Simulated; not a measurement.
# Ti(100) (P6/mmm bulk, slab 8 Å thick) with one Ca in place of Ti in a 2 × 2 cell: what a tunnelling microscope would see

The task: relax Ti(100) (P6/mmm bulk, slab 8 Å thick) with one Ca in place of Ti in a 2 × 2 cell and compute the vacuum tail of its states by energy, as an STM tip samples it.

Program: an electronic-structure code. Level of theory: DFT PBE, scalar-relativistic, plane waves, PAW. These are calculated values, not measurements.

**1. Starting point**

Symmetry: Pmm2, No. 25, orthorhombic system. The conventional cell has a = 5.652 Å, b = 9.135 Å, c = 26.592 Å, α = 90.00°, β = 90.00°, γ = 90.00°. Ti (site symmetry m) is surrounded by 7 Ti at 2.64 to 2.99 Å. Ti (site symmetry m) has 12 Ti at 2.83 to 2.99 Å as nearest neighbours. Around Ti (site symmetry m) lie 11 Ti at 2.64 to 2.99 Å. Around Ti (site symmetry mm2) lie 1 Ca at 2.64 Å and 10 Ti at 2.64 to 2.99 Å. Ti (site symmetry mm2) is surrounded by 11 Ti at 2.64 to 2.99 Å. Only part of the 15 independent sites is listed.

Coordinates:

```
Ti Ca
1.0
     5.65249    0.00000    0.00000
     0.00000    9.13475    0.00000
     0.00000    0.00000   26.59244
Ti Ca
23 1
Direct
  0.25000 0.50000 0.37605
  0.25000 0.00000 0.37605
  0.75000 0.50000 0.37605
  0.75000 0.00000 0.37605
  0.00000 0.25000 0.42563
  0.00000 0.75000 0.42563
  0.50000 0.25000 0.42563
  0.50000 0.75000 0.42563
  0.25000 0.00000 0.47521
  0.25000 0.50000 0.47521
  0.75000 0.00000 0.47521
  0.75000 0.50000 0.47521
  0.25000 0.25000 0.52479
  0.25000 0.75000 0.52479
  0.75000 0.25000 0.52479
  0.75000 0.75000 0.52479
  0.00000 0.00000 0.57437
  0.00000 0.50000 0.57437
  0.50000 0.00000 0.57437
  0.50000 0.50000 0.57437
  0.25000 0.75000 0.62395
  0.75000 0.25000 0.62395
  0.75000 0.75000 0.62395
  0.25000 0.25000 0.62395
```

Slab cut from the bulk at the bulk's listed lattice constants, lower half held.

**2. Relaxing the atoms**

input.yaml reads:

```yaml
crystal:
  lattice:
    - [5.65248854, 0.0, 0.0]
    - [0.0, 9.13474966, 0.0]
    - [0.0, 0.0, 26.5924377171]
  atoms:
    - { symbol: Ti, position: [0.25, 0.499999995, 0.3760467583] }
    - { symbol: Ti, position: [0.25, 0.999999995, 0.3760467583] }
    - { symbol: Ti, position: [0.75, 0.499999995, 0.3760467583] }
    - { symbol: Ti, position: [0.75, 0.999999995, 0.3760467583] }
    - { symbol: Ti, position: [0.0, 0.25, 0.4256280587] }
    - { symbol: Ti, position: [0.0, 0.75, 0.4256280587] }
    - { symbol: Ti, position: [0.5, 0.25, 0.4256280587] }
    - { symbol: Ti, position: [0.5, 0.75, 0.4256280587] }
    - { symbol: Ti, position: [0.25, 0.0, 0.4752093498] }
    - { symbol: Ti, position: [0.25, 0.5, 0.4752093498] }
    - { symbol: Ti, position: [0.75, 0.0, 0.4752093498] }
    - { symbol: Ti, position: [0.75, 0.5, 0.4752093498] }
    - { symbol: Ti, position: [0.25, 0.249999995, 0.5247906502] }
    - { symbol: Ti, position: [0.25, 0.749999995, 0.5247906502] }
    - { symbol: Ti, position: [0.75, 0.249999995, 0.5247906502] }
    - { symbol: Ti, position: [0.75, 0.749999995, 0.5247906502] }
    - { symbol: Ti, position: [0.0, 0.0, 0.5743719413] }
    - { symbol: Ti, position: [0.0, 0.5, 0.5743719413] }
    - { symbol: Ti, position: [0.5, 0.0, 0.5743719413] }
    - { symbol: Ti, position: [0.5, 0.5, 0.5743719413] }
    - { symbol: Ca, position: [0.25, 0.25, 0.6239532417] }
    - { symbol: Ti, position: [0.25, 0.75, 0.6239532417] }
    - { symbol: Ti, position: [0.75, 0.25, 0.6239532417] }
    - { symbol: Ti, position: [0.75, 0.75, 0.6239532417] }
basis:
  ecutwfc: 420.0
  fft_grid_basis: typed
kpoints:
  mp_grid: { grid: [5, 3, 1] }
hamiltonian:
  xc: pbe
  pseudopotentials: { kind: paw }
scf:
  occupations: { method: gaussian, width: 0.1 }
output:
  forces: true
  eigenvalues: true
efield:
  axis: 3
  dipole_correction: true
  ramp_width: 0.04
relax:
  adjacent_minimum: "off"
  f_tol: 0.04
  max_steps: 40
  constraints: [{ sites: [0, 1, 2, 3, 4, 5, 6, 7, 8, 9, 10, 11] }]
```

Run with:

```sh
> dft run input.yaml --threads 4 --pin off --max-ram 8847MiB --backend cpu --events-out ev --progress --plain --runs-dir out
```

The program printed:

```text
Warning: RAYON_NUM_THREADS=4 ignored (pool sized by the plan → 4); use --threads N
Engine: dft, x86_64-unknown-linux-gnu
Pseudopotentials: kind: paw
Pseudopotential: Ti, paw, valence charge 12, recommended cutoff 420 eV (normal), Ti.paw
Pseudopotential: Ca, paw, valence charge 10, recommended cutoff 420 eV (normal), Ca.paw
Functional definition: PBE
  parameter kappa = 0.804
  parameter beta = 0.06672455060314922
  exchange = pbe_x(kappa = kappa, mu = beta*pi^2/3)
  correlation = pbe_c(beta = beta)
Crystal: 24 atoms, lattice volume = 1373.076 Å³
Basis set: ecut = 420 eV, 26853 PW (Γ), exchange–correlation on 80×128×360 points (8 copies of the dense FFT grid, shifted against one another)
Bands: 172, of which v1, the nominal top of the filled ones, is band 143 counted from 1 (142 counted from 0)
Symmetry: 4 space group operations
Space group: Pmm2 (ITA 25), of the structure as read, at distance tolerance 1.1e-4 Å
k-points: 6 of 15
Non-local potential: Ti, projectors of the file, l = 0: 3, l = 1: 2, l = 2: 3, l = 3: 1
Non-local potential: Ca, projectors of the file, l = 0: 3, l = 1: 2, l = 2: 2
PAW form: soft (Blöchl's): semilocal exchange-correlation on the pseudo side does not see the compensation charge
PAW one-centre angular grid: Ti, 590 points (default); XC on 64 Gauss nodes
PAW one-centre angular grid: Ca, 110 points (default); XC on 64 Gauss nodes
Initial density: superposition of atomic densities (neutral atoms: chi_scale 0, normalization atom), corrected by the library's trained network
Initial wavefunctions: pseudopotential atomic-orbital guess
Functional: x = pbe(κ = 0.804, μ = 0.2195149727645171), c = pbe(β = 0.06672455060314922)
SCF iter   1: F=—  HF=-59294.436573 eV  |F-HF|=—  |Δ(HF+E_count)|=         —  Δρ=6.93e-3  dr2=2.40e0  ethr=1.77e-3  p=0.037 e·Å  D=4.83e-3 V/Å  ΔV_dip=-0.13 eV  dr2_dipole=3.58e-1  V_vac-E_F(+/−)=3.52/3.65 eV  ⟨swp⟩=9.8  Hψ=5181  notcnv=0
efield: sawtooth ramp at fractional position 0.9800 (placed from the atoms, in the widest stretch of the axis that holds none; the zero of the levels goes with the place), width 0.0400; the density the first Hamiltonian is built on has a dipole p = 0.037 e·Å; the dipole correction subtracts the counter field D = 4.83e-3 V/Å, which shifts the + side's vacuum level by -0.13 eV against the − side's; the planar-averaged density in the ramp window peaks in size at 4.7e-6 e/Å³
preconditioner: auto → LDOS  [metal: Δε(μ)=0.008 eV  Ē_g=2.049 eV  σ=0.100 eV  W_gap=0.05  n_scr=200 (ndim 8)  ℏωp=9.7 eV  f_vac=0.611  D(μ)=35.21/eV (n_scr^D=226)  β→1.0]
SCF iter   2: F=—  HF=-59294.340544 eV  |F-HF|=—  |Δ(HF+E_count)|=   9.60e-2  Δρ=3.98e-3  dr2=3.33e-1  ethr=8.40e-4  p=0.038 e·Å  D=4.94e-3 V/Å  ΔV_dip=-0.13 eV  dr2_dipole=1.47e-2  V_vac-E_F(+/−)=3.24/3.37 eV  ⟨swp⟩=2.3  Hψ=1565  notcnv=0  defer=48
SCF iter   3: F=—  HF=-59294.327076 eV  |F-HF|=—  |Δ(HF+E_count)|=   1.35e-2  Δρ=1.10e-3  dr2=2.66e-2  ethr=1.16e-4  p=0.036 e·Å  D=4.78e-3 V/Å  ΔV_dip=-0.13 eV  dr2_dipole=2.41e-3  V_vac-E_F(+/−)=3.29/3.42 eV  ⟨swp⟩=2.2  Hψ=1931  notcnv=0  defer=48
SCF iter   4: F=—  HF=-59294.326108 eV  |F-HF|=—  |Δ(HF+E_count)|=   9.68e-4  Δρ=3.56e-4  dr2=2.53e-3  ethr=9.32e-6  p=0.037 e·Å  D=4.85e-3 V/Å  ΔV_dip=-0.13 eV  dr2_dipole=2.42e-4  V_vac-E_F(+/−)=3.26/3.39 eV  ⟨swp⟩=2.2  Hψ=1865  notcnv=0  defer=36
SCF iter   5: F=—  HF=-59294.326923 eV  |F-HF|=—  |Δ(HF+E_count)|=   8.15e-4  Δρ=1.37e-4  dr2=3.05e-4  ethr=8.84e-7  p=0.036 e·Å  D=4.73e-3 V/Å  ΔV_dip=-0.13 eV  dr2_dipole=9.30e-6  V_vac-E_F(+/−)=3.25/3.38 eV  ⟨swp⟩=2.0  Hψ=1568  notcnv=0  defer=36
SCF iter   6: F=—  HF=-59294.327116 eV  |F-HF|=—  |Δ(HF+E_count)|=   1.93e-4  Δρ=5.69e-5  dr2=7.29e-5  ethr=1.07e-7  p=0.036 e·Å  D=4.69e-3 V/Å  ΔV_dip=-0.12 eV  dr2_dipole=1.97e-8  V_vac-E_F(+/−)=3.25/3.38 eV  ⟨swp⟩=4.0  Hψ=2178  notcnv=0  defer=36
SCF iter   7: F=-59294.327142 eV  HF=-59294.327139 eV  |F-HF|=2.99e-6  |Δ(HF+E_count)|=   2.26e-5  Δρ=1.67e-5  dr2=3.75e-6  ethr=1.40e-8  p=0.035 e·Å  D=4.66e-3 V/Å  ΔV_dip=-0.12 eV  dr2_dipole=7.88e-9  V_vac-E_F(+/−)=3.25/3.38 eV  ⟨swp⟩=18.0  Hψ=4485  notcnv=0
SCF 1 converged in 7 iterations: F = -59294.327142 eV  dr2 = 3.75e-6
relax step   1: F+E_penalty+E_count = -59294.32714176 eV  Δ(F+E_penalty+E_count) = +0.000e0 eV  max|allowed force component| = 2.458e0 eV/Å  Δτ_max = 0.0000 Å  (7 SCF iters, dr2 threshold 4.00e-5 eV, accepted)
[... from here on, the SCF cycles and remarks between the steps are left out ...]
relax step   2: F+E_penalty+E_count = -59294.94236328 eV  Δ(F+E_penalty+E_count) = -6.152e-1 eV  max|allowed force component| = 1.519e0 eV/Å  Δτ_max = 0.1949 Å  (6 SCF iters, dr2 threshold 1.00e-4 eV, accepted)
relax step   3: F+E_penalty+E_count = -59295.26672375 eV  Δ(F+E_penalty+E_count) = -3.244e-1 eV  max|allowed force component| = 1.000e0 eV/Å  Δτ_max = 0.1949 Å  (6 SCF iters, dr2 threshold 1.00e-4 eV, accepted)
relax step   4: F+E_penalty+E_count = -59295.52177727 eV  Δ(F+E_penalty+E_count) = -2.551e-1 eV  max|allowed force component| = 7.218e-1 eV/Å  Δτ_max = 0.2000 Å  (6 SCF iters, dr2 threshold 1.00e-4 eV, accepted)
relax step   5: F+E_penalty+E_count = -59295.67309580 eV  Δ(F+E_penalty+E_count) = -1.513e-1 eV  max|allowed force component| = 2.409e-1 eV/Å  Δτ_max = 0.2000 Å  (7 SCF iters, dr2 threshold 1.00e-4 eV, accepted)
relax step   6: F+E_penalty+E_count = -59295.69177202 eV  Δ(F+E_penalty+E_count) = -1.868e-2 eV  max|allowed force component| = 1.762e-1 eV/Å  Δτ_max = 0.2000 Å  (9 SCF iters, dr2 threshold 6.47e-6 eV, accepted)
relax step   7: F+E_penalty+E_count = -59295.70052216 eV  Δ(F+E_penalty+E_count) = -8.750e-3 eV  max|allowed force component| = 2.435e-2 eV/Å  Δτ_max = 0.0643 Å  (7 SCF iters, dr2 threshold 3.46e-6 eV, accepted)
relax step   8: F+E_penalty+E_count = -59295.70052330 eV  Δ(F+E_penalty+E_count) = -1.143e-6 eV  max|allowed force component| = 2.583e-2 eV/Å  Δτ_max = 0.0000 Å  (4 SCF iters, accepted)
SCF converged after 4 iterations
Free energy (F): -59295.700523 eV
Harris-Foulkes:  -59295.700523 eV  (|F-HF|=1.19e-8)
Internal energy: -59295.502238 eV  (E = F + TS)
E sigma→0 (E₀):  -59295.601381 eV
Entropy (-TS):   -0.198285 eV (-8.262 meV/atom)
Fermi energy:    1.942566 eV
Dipole field:    D = 0.020677 V/Å  (p = 0.156903 e·Å, saw-weighted, corrected)
Work function:   Φ+ = 2.8490 eV   Φ− = 3.3988 eV
Levels:          The Fermi level and band energies are counted from a zero that moves with the ramp; work functions are not
--- Per-component energies (eV) ---
  E_band       = -6961.096112
  E_kinetic    = 6525.766526
  E_local      = -332312.175942  (includes V_loc(G=0)·N_el)
  E_nonlocal   = 268.243299
  E_hartree    = 162757.857705
  E_xc         = -2361.266810
  E_vxc        = -2951.764776  (∫ρ·V_xc dr)
  E_paw        = -24960.108669  (= ΣΔE_a)
  E_vpaw       = -4006.858805  (= ΣTr[D̂ρ^β])
  E_aug_tail   = 0.002777  (compensation charges beyond the density's cutoff)
  E_efield     = 0.001622  (sawtooth field / dipole correction)
  E_vefield    = -0.012464  (∫n·V_field dr)
  E_ewald      = 130786.177253
  E_smearing   = -0.198285  (= −TS)
  E_closure    = -0.000000  (closes the sum)
  Σ components = -59295.700523   (vs F -59295.700523, Δ=0.00e0)
--- Forces (eV/Å), atoms counted from 1 ---
  atom   1  Ti     0.00000000    -0.07698617     0.37275627
  atom   2  Ti     0.00000000     0.07698617     0.37275627
  atom   3  Ti     0.00000000     0.02889798     0.35594218
  atom   4  Ti     0.00000000    -0.02889798     0.35594218
  atom   5  Ti     0.03977817     0.00000000     0.05752367
  atom   6  Ti    -0.01154294     0.00000000    -0.15541411
  atom   7  Ti    -0.03977817     0.00000000     0.05752367
  atom   8  Ti     0.01154294     0.00000000    -0.15541411
  atom   9  Ti     0.00000000     0.47881637    -0.09694117
  atom  10  Ti     0.00000000    -0.47881637    -0.09694117
  atom  11  Ti     0.00000000    -0.19809973    -0.52227086
  atom  12  Ti     0.00000000     0.19809973    -0.52227086
  atom  13  Ti     0.00000000     0.00000000    -0.00136787
  atom  14  Ti     0.00000000     0.00000000    -0.00040515
  atom  15  Ti     0.00000000     0.00000000    -0.02583093
  atom  16  Ti     0.00000000     0.00000000    -0.00633587
  atom  17  Ti     0.00303472     0.00459126     0.00222994
  atom  18  Ti     0.00303472    -0.00459126     0.00222994
  atom  19  Ti    -0.00303472     0.00459126     0.00222994
  atom  20  Ti    -0.00303472    -0.00459126     0.00222994
  atom  21  Ca     0.00000000     0.00000000    -0.01640539
  atom  22  Ti     0.00000000     0.00000000     0.00609701
  atom  23  Ti     0.00000000     0.00000000     0.00528541
  atom  24  Ti     0.00000000     0.00000000     0.00695109
  max |Σ_I F_I| component: 1.00e-4 eV/Å
--- Band table (eV; the first three rows and the last of 6) ---
  k-point 0: bands = ["-54.9807", "-54.9718", "-54.9712", "-54.9154", "-54.9153", "-54.8864", "-54.8789", "-54.8587", "-54.8398", "-54.8342", "-54.8179", "-54.8056", "-54.8017", "-54.7602", "-54.7601", "-54.6351", "-54.6043", "-54.5911", "-54.5512", "-54.5299", "-54.5031", "-54.4472", "-54.2279", "-40.0549", "-31.5344", "-31.5257", "-31.5037", "-31.4804", "-31.4570", "-31.4375", "-31.4269", "-31.3787", "-31.3759", "-31.3663", "-31.3576", "-31.3486", "-31.3371", "-31.3186", "-31.2920", "-31.2639", "-31.2529", "-31.2475", "-31.2328", "-31.2241", "-31.1780", "-31.1744", "-31.1715", "-31.1639", "-31.1533", "-31.1391", "-31.1115", "-31.1115", "-31.1068", "-31.0963", "-31.0867", "-31.0833", "-31.0820", "-31.0747", "-31.0595", "-31.0575", "-31.0444", "-31.0241", "-31.0127", "-30.9663", "-30.9490", "-30.9419", "-30.9353", "-30.9227", "-30.9065", "-30.8938", "-30.8739", "-30.8720", "-30.8702", "-30.8603", "-30.8523", "-30.8429", "-30.8219", "-30.7947", "-30.7724", "-30.7700", "-30.7487", "-30.7207", "-30.7172", "-30.6521", "-30.6494", "-30.6146", "-30.5915", "-30.5765", "-30.5718", "-30.5380", "-30.4988", "-30.4245", "-30.0936", "-21.1129", "-21.0612", "-21.0162", "-3.6260", "-2.3755", "-1.8037", "-1.7495", "-0.9766", "-0.9573", "-0.8317", "-0.3872", "-0.3705", "-0.3631", "-0.3021", "-0.2643", "-0.2532", "-0.1969", "-0.0880", "0.0383", "0.0753", "0.0908", "0.1269", "0.3950", "0.4085", "0.4703", "0.5159", "0.5990", "0.6657", "0.8633", "0.8802", "0.9704", "1.0444", "1.1068", "1.1353", "1.1864", "1.2128", "1.2851", "1.2994", "1.3313", "1.3359", "1.4463", "1.5185", "1.5643", "1.6526", "1.7153", "1.7158", "1.7680", "1.7695", "1.8916", "1.9138", "2.0429", "2.0695", "2.0839", "2.1217", "2.1680", "2.1720", "2.1876", "2.2955", "2.2963", "2.3237", "2.3589", "2.3991", "2.5020", "2.5153", "2.5897", "2.6459", "2.7143", "2.7169", "2.7779", "2.8168", "2.8686", "2.9369", "3.0143", "3.0471", "3.0807", "3.1227", "3.1375", "3.1628", "3.1643"]
[... 3 lines left out ...]
--- Relaxed structure (8 steps of the walk, 8 accepted, 0 SCFs on fresh bases) ---
  F+E_penalty+E_count = -59295.70052330 eV   max|allowed force component| = 2.583e-2 eV/Å
  atoms:
    - { symbol: Ti, position: [0.25, 0.4999999999999999, 0.37604675829999995] }
    - { symbol: Ti, position: [0.25, 1.0, 0.37604675829999995] }
    - { symbol: Ti, position: [0.75, 0.4999999999999999, 0.37604675829999995] }
    - { symbol: Ti, position: [0.75, 1.0, 0.37604675829999995] }
    - { symbol: Ti, position: [0.0, 0.25, 0.4256280587] }
    - { symbol: Ti, position: [0.0, 0.75, 0.4256280587] }
    - { symbol: Ti, position: [0.5, 0.25, 0.4256280587] }
    - { symbol: Ti, position: [0.5, 0.75, 0.4256280587] }
    - { symbol: Ti, position: [0.25, -4.0476881175057217e-17, 0.47520934979999996] }
    - { symbol: Ti, position: [0.25, 0.5, 0.47520934979999996] }
    - { symbol: Ti, position: [0.75, -4.0476881175057217e-17, 0.47520934979999996] }
    - { symbol: Ti, position: [0.75, 0.5, 0.47520934979999996] }
    - { symbol: Ti, position: [0.25, 0.25, 0.5371558160886936] }
    - { symbol: Ti, position: [0.25, 0.75, 0.5247575388596645] }
    - { symbol: Ti, position: [0.75, 0.25, 0.5232082385030166] }
    - { symbol: Ti, position: [0.75, 0.75, 0.5270225902391373] }
    - { symbol: Ti, position: [-0.003629934034069544, -0.01111523772855188, 0.5734085220817288] }
    - { symbol: Ti, position: [-0.003629934034069544, 0.5111152377285517, 0.5734085220817288] }
    - { symbol: Ti, position: [0.5036299340340696, -0.01111523772855188, 0.5734085220817288] }
    - { symbol: Ti, position: [0.5036299340340696, 0.5111152377285517, 0.5734085220817288] }
    - { symbol: Ca, position: [0.25, 0.25, 0.6587597084340707] }
    - { symbol: Ti, position: [0.25, 0.75, 0.6225132703618322] }
    - { symbol: Ti, position: [0.75, 0.25, 0.6085438447093141] }
    - { symbol: Ti, position: [0.75, 0.75, 0.6257088067548631] }
```

Wall time 4.4 min (4 threads of Intel Xeon Platinum 8488C (Sapphire Rapids), shared host); peak memory 4.5 GiB.

Step by step:

```
step  E - E(step 1) (eV/cell)  largest force component (eV/Å)
   1                   0.0000                          2.4576
   2                  -0.6152                          1.5194
   3                  -0.9396                          1.0005
   4                  -1.1946                          0.7218
   5                  -1.3460                          0.2409
   6                  -1.3646                          0.1762
   7                  -1.3734                          0.0244
   8                  -1.3734                          0.0258
```

Step 1 is the start.

A dipole layer in the vacuum cancels the field that periodic copies would set up if the slab's two faces differ.

Atoms 1, 2, 3, 4, 5, 6, 7, 8, 9, 10, 11, 12, counted from 1, stay fixed.

This gives work function 2.85 eV (top face), 3.40 eV (bottom face); dipole along +c 0.157 e·Å per cell.

(Part 1 of 2 ends here.)
